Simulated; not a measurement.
**H2Br (doublet): one geometry, many settings at distance H1–H2 along a hydrogen transfer = 0.831 Å**

What do other methods and options give for H2Br (doublet) at this geometry, and how long do they take?

Computed with an electronic-structure code, Gaussian basis. Level: the settings change from run to run.

8 further runs of the same task are left out: 8 that didn't finish.

**1. What is computed**

The geometry derives from fragments relaxed apart (PBE0/def2-TZVP) and kept rigid, so it is no stationary point. A hydrogen atom is moved between rigid fragments. No spin-orbit coupling is included. The filled d shell of Br may be among the frozen orbitals whatever the setting's name suggests; the logs give the count.

3 atoms, charge 0, spin multiplicity 2.

Atoms are counted from 1 here; the program's logs count them from 0.

Bond lengths: H1–H2 0.831 Å.

**2. CCSDT on ROHF/def2-mTZVP**

Contents of in.yaml:

```yaml
crystal:
  periodic: [false, false, false]
  atoms:
    - {symbol: H, position_ang: [0.000000, 0.000000, -1.236667]}
    - {symbol: H, position_ang: [0.000000, 0.000000, -0.405667]}
    - {symbol: Br, position_ang: [0.000000, 0.000000, 1.642333]}
basis:
  gaussian: {orbitals: def2-mTZVP}
magnetization: {spin_polarized: false, initial_magnetization: 1}
correlation: {method: ccsdt, electrons: outside_noble_gas}
```

The run is started by

```
$ dft run in.yaml --threads 1 --pin off --events-out ev --progress --plain --max-ram 2393MiB
```

Log, shortened:

```text
Functional definition: HF
  name "HF"
  cite "Fock, Z. Phys. 61, 126 (1930) doi:10.1007/BF01340294"
  parent pbe
[...]
590 factors; integrals over basis functions are off by at most 2.0e-7 eV
[...]
mean field -70028.51398340 eV, -2573.5004218581 hartree, gradient 3.5e-6 eV, S^2 0.750000; 9 other end points of the search recorded, 0 dependent functions left out
[...]
determinant -70028.51398340 eV, -2573.5004218581 hartree, with singles and doubles -70032.74019637 eV, -2573.6557323205 hartree
determinant -70028.20952792 eV, -2573.4892333259 hartree, with singles and doubles -70032.35991285 eV, -2573.6417571588 hartree
determinant -70028.51398340 eV, -2573.5004218581 hartree, with singles and doubles -70032.74866690 eV, -2573.6560436067 hartree
determinant -70028.20952792 eV, -2573.4892333259 hartree, with singles and doubles -70032.35969923 eV, -2573.6417493085 hartree
14 core orbitals not correlated: weight in the atoms' cores, before any rotation towards them, 1.000 or more for the frozen orbitals, at most 0.000 for the correlated occupied ones
reference -70028.51398340 eV, -2573.5004218581 hartree; 5, 4 occupied and 23, 24 virtual orbitals, 590 factors
second order -3.54639020 eV of doubles, -0.07464051 eV of singles
cycle   1  -4.07009414 eV  change   -4.5e-1 eV  update   5.1e-2
[...]
cycle  13  -4.31002464 eV  change   -5.6e-7 eV  update   2.7e-7
Total energy: -70032.82400804 eV, -2573.6588123423 hartree
```

It took 4.4 s on 1 thread of Arm Neoverse V2, shared host.

From the report: correlation -4.3100 eV; T1 0.018; largest double amplitude 0.04.

**3. MRCISD+Q(3,2)/cc-pVDZ**

Changes to in.yaml since step 2:

```diff
@@ -7,4 +7,4 @@
 basis:
-  gaussian: {orbitals: def2-mTZVP}
+  gaussian: {orbitals: cc-pVDZ}
 magnetization: {spin_polarized: false, initial_magnetization: 1}
-correlation: {method: ccsdt, electrons: outside_noble_gas}
+correlation: {method: fic_mrcisd_q, electrons: outside_noble_gas, active_space: {window: {electrons: 3, orbitals: 2}}}
```

Same command.

Log, shortened:

```text
Functional definition: HF
  name "HF"
  cite "Fock, Z. Phys. 61, 126 (1930) doi:10.1007/BF01340294"
  parent pbe
[...]
401 factors; integrals over basis functions are off by at most 1.5e-3 eV
[...]
mean field -70027.83142397 eV, -2573.4753382618 hartree, gradient 1.1e-6 eV, S^2 0.750000; 9 other end points of the search recorded, 0 dependent functions left out
reference -70027.83142397 eV, -2573.4753382618 hartree; 19, 18 occupied and 18, 19 virtual orbitals, 401 factors
state -70027.83142397 eV, -2573.4753382618 hartree
contracted CI cycle   1: correlation 0.00000000 eV, 0.0000000000 hartree, residual 1.58e1 eV
contracted CI cycle   2: correlation -3.83807145 eV, -0.1410465243 hartree, residual 2.05e0 eV
contracted CI cycle   3: correlation -3.92301827 eV, -0.1441682623 hartree, residual 4.77e-1 eV
contracted CI cycle   4: correlation -3.92751530 eV, -0.1443335252 hartree, residual 1.13e-1 eV
contracted CI cycle   5: correlation -3.92789947 eV, -0.1443476431 hartree, residual 4.44e-2 eV
contracted CI cycle   6: correlation -3.92795679 eV, -0.1443497496 hartree, residual 1.46e-2 eV
contracted CI cycle   7: correlation -3.92796135 eV, -0.1443499170 hartree, residual 3.40e-3 eV
contracted CI cycle   8: correlation -3.92796153 eV, -0.1443499239 hartree, residual 7.45e-4 eV
contracted CI cycle   9: correlation -3.92796154 eV, -0.1443499243 hartree, residual 1.65e-4 eV
state -70027.83142397 eV, -2573.4753382618 hartree; corrected -70032.03194580 eV, -2573.6297045921 hartree
WARN: 1 active orbitals are nearly empty or full. The corrections depend on them more than the energy does, and are more stable in an active space without them
Total energy: -70032.03194580 eV, -2573.6297045921 hartree
```

Wall time 1.7 s (1 thread of Arm Neoverse V2, shared host).

From the report: 1 determinant; active occupations 2.00, 1.00. The report marks this result as in doubt.

**4. NEVPT4(SD)(3,8)/def2-mTZVP**

Contents of in.yaml:

```yaml
crystal:
  periodic: [false, false, false]
  atoms:
    - {symbol: H, position_ang: [0.000000, 0.000000, -1.236667]}
    - {symbol: H, position_ang: [0.000000, 0.000000, -0.405667]}
    - {symbol: Br, position_ang: [0.000000, 0.000000, 1.642333]}
basis:
  gaussian: {orbitals: def2-mTZVP}
magnetization: {spin_polarized: false, initial_magnetization: 1}
correlation: {method: fic_nevpt4_sd, electrons: outside_noble_gas, active_space: {window: {electrons: 3, orbitals: 8}, states: [{multiplicity: 2, weights: [0.5, 1]}], root: 0}}
```

Same command.

Log, shortened:

```text
Functional definition: HF
  name "HF"
  cite "Fock, Z. Phys. 61, 126 (1930) doi:10.1007/BF01340294"
  parent pbe
[...]
590 factors; integrals over basis functions are off by at most 2.0e-7 eV
[...]
mean field -70028.51398340 eV, -2573.5004218581 hartree, gradient 3.5e-6 eV, S^2 0.750000; 9 other end points of the search recorded, 0 dependent functions left out
reference -70028.51398340 eV, -2573.5004218581 hartree; 19, 18 occupied and 23, 24 virtual orbitals, 590 factors
state -70029.12498249 eV, -2573.5228756607 hartree
state -70028.90290267 eV, -2573.5147143778 hartree
state -70029.12498249 eV, -2573.5228756607 hartree; corrected -70032.69824294 eV, -2573.6541905604 hartree
state -70028.90290267 eV, -2573.5147143778 hartree; corrected -70032.33527816 eV, -2573.6408518507 hartree
Total energy: -70032.69824294 eV, -2573.6541905604 hartree
```

Run time: 8.5 s. Hardware: 1 thread of Arm Neoverse V2, shared host.

From the report: 110 determinants; active occupations (of the averaged states) 1.65, 1.32, 0.01, 0.01, 0.00, 0.00, 0.00, 0.00.

**5. MP2 on UHF/6-31G**

Contents of in.yaml:

```yaml
crystal:
  periodic: [false, false, false]
  atoms:
    - {symbol: H, position_ang: [0.000000, 0.000000, -1.236667]}
    - {symbol: H, position_ang: [0.000000, 0.000000, -0.405667]}
    - {symbol: Br, position_ang: [0.000000, 0.000000, 1.642333]}
basis:
  gaussian: {orbitals: 6-31G}
magnetization: {spin_polarized: true, initial_magnetization: 1}
correlation: {method: mp2, electrons: outside_noble_gas}
output: {forces: true}
```

The command is unchanged.

Log, shortened:

```text
Functional definition: HF
  name "HF"
  cite "Fock, Z. Phys. 61, 126 (1930) doi:10.1007/BF01340294"
  parent pbe
[...]
326 factors; integrals over basis functions are off by at most 9.7e-4 eV
[...]
mean field -70018.93031244 eV, -2573.1482284466 hartree, gradient 1.7e-6 eV, S^2 0.760771; 9 other end points of the search recorded, 0 dependent functions left out
14 core orbitals not correlated: weight in the atoms' cores, before any rotation towards them, 1.000 or more for the frozen orbitals, at most 0.000 for the correlated occupied ones
reference -70018.93031244 eV, -2573.1482284466 hartree; 5, 4 occupied and 14, 15 virtual orbitals, 326 factors
second order -1.23425877 eV of doubles, -0.00000000 eV of singles
[...]
Total energy: -70020.16457121 eV, -2573.1935866197 hartree
Atom 0 at     0.000000     0.000000    -1.236667 Å, force     0.000000    -0.000000     2.258850 eV/Å
Atom 1 at     0.000000     0.000000    -0.405667 Å, force    -0.000000     0.000000    -3.021508 eV/Å
Atom 2 at     0.000000     0.000000     1.642333 Å, force     0.000000    -0.000000     0.762658 eV/Å
Dipole moment:     0.000000    -0.000000    -0.114915 e Å
```

It took 0.84 s on 1 thread of Arm Neoverse V2, shared host.

From the report: ⟨S²⟩ of the determinant 0.761 (pure doublet: 0.75).

**6. BCCD on UHF/6-31G**

Changes to in.yaml since step 5:

```diff
@@ -9,3 +9,3 @@
 magnetization: {spin_polarized: true, initial_magnetization: 1}
-correlation: {method: mp2, electrons: outside_noble_gas}
-output: {forces: true}
+hamiltonian: {pseudopotentials: {relativity: scalar}}
+correlation: {method: bccd, electrons: valence}
```

The command is unchanged.

Log, shortened:

```text
Functional definition: HF
  name "HF"
  cite "Fock, Z. Phys. 61, 126 (1930) doi:10.1007/BF01340294"
  parent pbe
[...]
329 factors; integrals over basis functions are off by at most 9.7e-4 eV
[...]
mean field -70701.66879717 eV, -2598.2384049837 hartree, gradient 1.2e-6 eV, S^2 0.760509; 9 other end points of the search recorded, 0 dependent functions left out
determinant -70701.66879717 eV, -2598.2384049837 hartree, with singles and doubles -70706.69700248 eV, -2598.4231881206 hartree
determinant -70701.32230271 eV, -2598.2256715473 hartree, with singles and doubles -70706.29520801 eV, -2598.4084224460 hartree
determinant -70701.66879717 eV, -2598.2384049837 hartree, with singles and doubles -70706.69661136 eV, -2598.4231737473 hartree
determinant -70701.32230271 eV, -2598.2256715473 hartree, with singles and doubles -70706.29504130 eV, -2598.4084163196 hartree
9 core orbitals not correlated: weight in the atoms' cores, before any rotation towards them, 0.999 or more for the frozen orbitals, at most 0.000 for the correlated occupied ones
reference -70701.66879717 eV, -2598.2384049837 hartree; 10, 9 occupied and 14, 15 virtual orbitals, 329 factors
second order -4.89079481 eV of doubles, -0.00000000 eV of singles
cycle   1  -5.02530268 eV  change    2.5e-3 eV  update   2.3e-3
[...]
cycle   6  -5.02390192 eV  change    5.1e-6 eV  update   7.6e-6
Total energy: -70706.69269909 eV, -2598.4230299738 hartree
Relativity: scalar
```

Run time: 1.7 s. Hardware: 1 thread of Arm Neoverse V2, shared host.

From the report: ⟨S²⟩ of the determinant 0.761 (pure doublet: 0.75); correlation -5.0239 eV; largest double amplitude 0.07.

**7. CCSDT(Q)/B on ROHF/def2-SVP**

Contents of in.yaml:

```yaml
crystal:
  periodic: [false, false, false]
  atoms:
    - {symbol: H, position_ang: [0.000000, 0.000000, -1.236667]}
    - {symbol: H, position_ang: [0.000000, 0.000000, -0.405667]}
    - {symbol: Br, position_ang: [0.000000, 0.000000, 1.642333]}
basis:
  gaussian: {orbitals: def2-SVP}
magnetization: {spin_polarized: false, initial_magnetization: 1}
correlation: {method: ccsdt_q_b, electrons: outside_noble_gas}
scf: {omitted_lower_state_checks: [cluster_reference]}
```

Same command.

Log, shortened:

```text
Functional definition: HF
  name "HF"
  cite "Fock, Z. Phys. 61, 126 (1930) doi:10.1007/BF01340294"
  parent pbe
[...]
612 factors; integrals over basis functions are off by at most 1.5e-7 eV
[...]
mean field -70020.04193149 eV, -2573.1890796932 hartree, gradient 5.9e-6 eV, S^2 0.750000; 9 other end points of the search recorded, 0 dependent functions left out
14 core orbitals not correlated: weight in the atoms' cores, before any rotation towards them, 1.000 or more for the frozen orbitals, at most 0.000 for the correlated occupied ones
reference -70020.04193149 eV, -2573.1890796932 hartree; 5, 4 occupied and 23, 24 virtual orbitals, 612 factors
second order -3.58294561 eV of doubles, -0.07209368 eV of singles
cycle   1  -4.12070969 eV  change   -4.6e-1 eV  update   4.7e-2
[...]
cycle  12  -4.32847749 eV  change   -5.6e-7 eV  update   6.6e-7
perturbative correction -0.00402439 eV, -0.0001478937 hartree
Total energy: -70024.37443338 eV, -2573.3482962009 hartree
Checks for a lower state left out: cluster_reference
```

Run time: 6 s. Hardware: 1 thread of Arm Neoverse V2, shared host.

From the report: correlation -4.3325 eV; T1 0.016; largest double amplitude 0.05.

**8. CISD/def2-mTZVP**

Contents of in.yaml:

```yaml
crystal:
  periodic: [false, false, false]
  atoms:
    - {symbol: H, position_ang: [0.000000, 0.000000, -1.236667]}
    - {symbol: H, position_ang: [0.000000, 0.000000, -0.405667]}
    - {symbol: Br, position_ang: [0.000000, 0.000000, 1.642333]}
basis:
  gaussian: {orbitals: def2-mTZVP}
magnetization: {spin_polarized: false, initial_magnetization: 1}
correlation: {active_space: {ras: {orbitals: [18, 1, 23], electrons: 37, max_holes: 2, max_particles: 2}, fixed_orbitals: true}}
output: {forces: true}
```

The command is unchanged.

Log, shortened:

```text
Functional definition: HF
  name "HF"
  cite "Fock, Z. Phys. 61, 126 (1930) doi:10.1007/BF01340294"
  parent pbe
[...]
393 factors; integrals over basis functions are off by at most 9.2e-4 eV
[...]
mean field -70028.51396757 eV, -2573.5004212766 hartree, gradient 2.9e-6 eV, S^2 0.750000; 9 other end points of the search recorded, 0 dependent functions left out
reference -70028.51396757 eV, -2573.5004212766 hartree; 19, 18 occupied and 23, 24 virtual orbitals, 393 factors
state -70036.11631993 eV, -2573.7798025729 hartree
[...]
Total energy: -70036.11631993 eV, -2573.7798025729 hartree
Atom 0 at     0.000000     0.000000    -1.236667 Å, force    -0.000000    -0.000000     2.046901 eV/Å
Atom 1 at     0.000000     0.000000    -0.405667 Å, force     0.000000    -0.000000    -2.743875 eV/Å
Atom 2 at     0.000000     0.000000     1.642333 Å, force    -0.000000     0.000000     0.696975 eV/Å
Dipole moment:    -0.000000     0.000000    -0.101645 e Å
```

Wall time 92 s (1 thread of Arm Neoverse V2, shared host); peak memory 0.36 GiB.

From the report: 118,742 determinants.

**9. All runs side by side**

Where basis and cores are those of an earlier FCI/6-31G run (-70020.5543 eV), and the state is the same kind, the miss against it is given. † marks a result that the program doubts.

```
                                                 level         correlated  functions  energy (eV)  from FCI (meV)    time
                              CCSDT on ROHF/def2-mTZVP  outside noble gas         42  -70032.8240                   4.4 s
                               MRCISD+Q(3,2)/cc-pVDZ †  outside noble gas         37  -70032.0319                   1.7 s
NEVPT4(SD)(3,8)/def2-mTZVP (lowest root of an average)  outside noble gas         42  -70032.6982                   8.5 s
                                      MP2 on UHF/6-31G  outside noble gas         33  -70020.1646           389.7  0.84 s
                    BCCD on UHF/6-31G (relativity set)            valence         33  -70706.6927                   1.7 s
                           CCSDT(Q)/B on ROHF/def2-SVP  outside noble gas         42  -70024.3744                     6 s
                                       CISD/def2-mTZVP                all         42  -70036.1163                    92 s
```

**10. Outcome**

```
quantity                     value
    runs                         7
quickest  MP2 on UHF/6-31G, 0.84 s
 slowest     CISD/def2-mTZVP, 92 s
```

In words: Total energies in different bases, with other cores or another treatment of relativity can't be set against each other. CISD/def2-mTZVP took 110 times as long as MP2 on UHF/6-31G; the jobs differ in more than the method.
